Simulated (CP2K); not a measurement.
Runs of CP2K 2026.2 on LiRh. The structure is hexagonal, space group P-6m2 (No. 187). Conventional cell: a = 2.652 Å, b = 2.652 Å, c = 4.327 Å, α = 90.00°, β = 90.00°, γ = 120.00°. Rh (site symmetry -6m2) has 6 Li at 2.65 Å and 6 Rh at 2.65 Å as nearest neighbours. Around Li (site symmetry -6m2) lie 6 Rh at 2.65 Å and 6 Li at 2.65 Å. The cell comes from a database or a generator and needn't be the stable form of this composition.

```tsv
task	level	potentials or basis	cell	k mesh	smearing	EPS_DEFAULT	NGRIDS	EXTRAPOLATION	optimiser	most steps	gap on the mesh (eV)	pressure (GPa)
relaxation of cell and atoms	LDA	GTH_POTENTIALS Rh GTH-PADE-q17, Li GTH-PADE-q3; TZVP-MOLOPT-PBE-GTH basis	relaxed	9 × 9 × 5	fermi-dirac 0.05 eV	1.0E-9	4	USE_PREV_P	BFGS	40	none	0.0
band structure	LDA	GTH_POTENTIALS Rh GTH-PADE-q17, Li GTH-PADE-q3; TZVP-MOLOPT-PBE-GTH basis	as given	11 × 11 × 6	fermi-dirac 0.05 eV	1.0E-10	5	-	-	-	none	(a)
band structure	r2SCAN	POTENTIAL_UZH Rh GTH-SCAN-q17, Li GTH-SCAN-q3; TZVP-MOLOPT-SCAN-GTH basis	as given	11 × 11 × 6	fermi-dirac 0.01 eV	1.0E-9	5	-	-	-	none	3.3
band structure	r2SCAN	POTENTIAL_UZH Rh GTH-SCAN-q17, Li GTH-SCAN-q3; TZVP-MOLOPT-SCAN-GTH basis	as given	11 × 11 × 6	fermi-dirac 0.01 eV	1.0E-10	4	-	-	-	none	3.3
band structure	LDA	GTH_POTENTIALS Rh GTH-PADE-q17, Li GTH-PADE-q3; TZVP-MOLOPT-PBE-GTH basis	as given	11 × 11 × 6	fermi-dirac 0.01 eV	1.0E-9	4	-	-	-	none	-7.9
```

Alike in all rows: no spin polarisation.

Question: Estimate the missing entries.

Answer: (a) -7.6.

Caveats: the basis of atomic orbitals isn't converged, which shifts pressures, moduli and gaps; more than 0.5 GPa of stress was left at the end, so the final cell isn't listed (some runs).

A k mesh can miss the band edges, and the runs leave out spin-orbit coupling on Rh.

A gap of «none» marks a metal or a gap under the smearing width.

Not every run made on this cell is shown here.

Wall times with 2 atoms in the input: LDA band structure (2 runs), 68 to 82 s each on 1 to 2 threads; r2SCAN band structure (2 runs), 2.5 to 2.8 min each on 1 to 2 threads; LDA cell relaxation, 9.2 min on one thread. They ran on Arm Neoverse V2 or Intel Xeon Platinum 8488C (Sapphire Rapids). Launch command of the longest: `OMP_NUM_THREADS=1 cp2k.psmp -i lirh_vcrelax.inp -o lirh_vcrelax.out`. This isn't a like-for-like benchmark. The hosts were shared, so the times are rough.
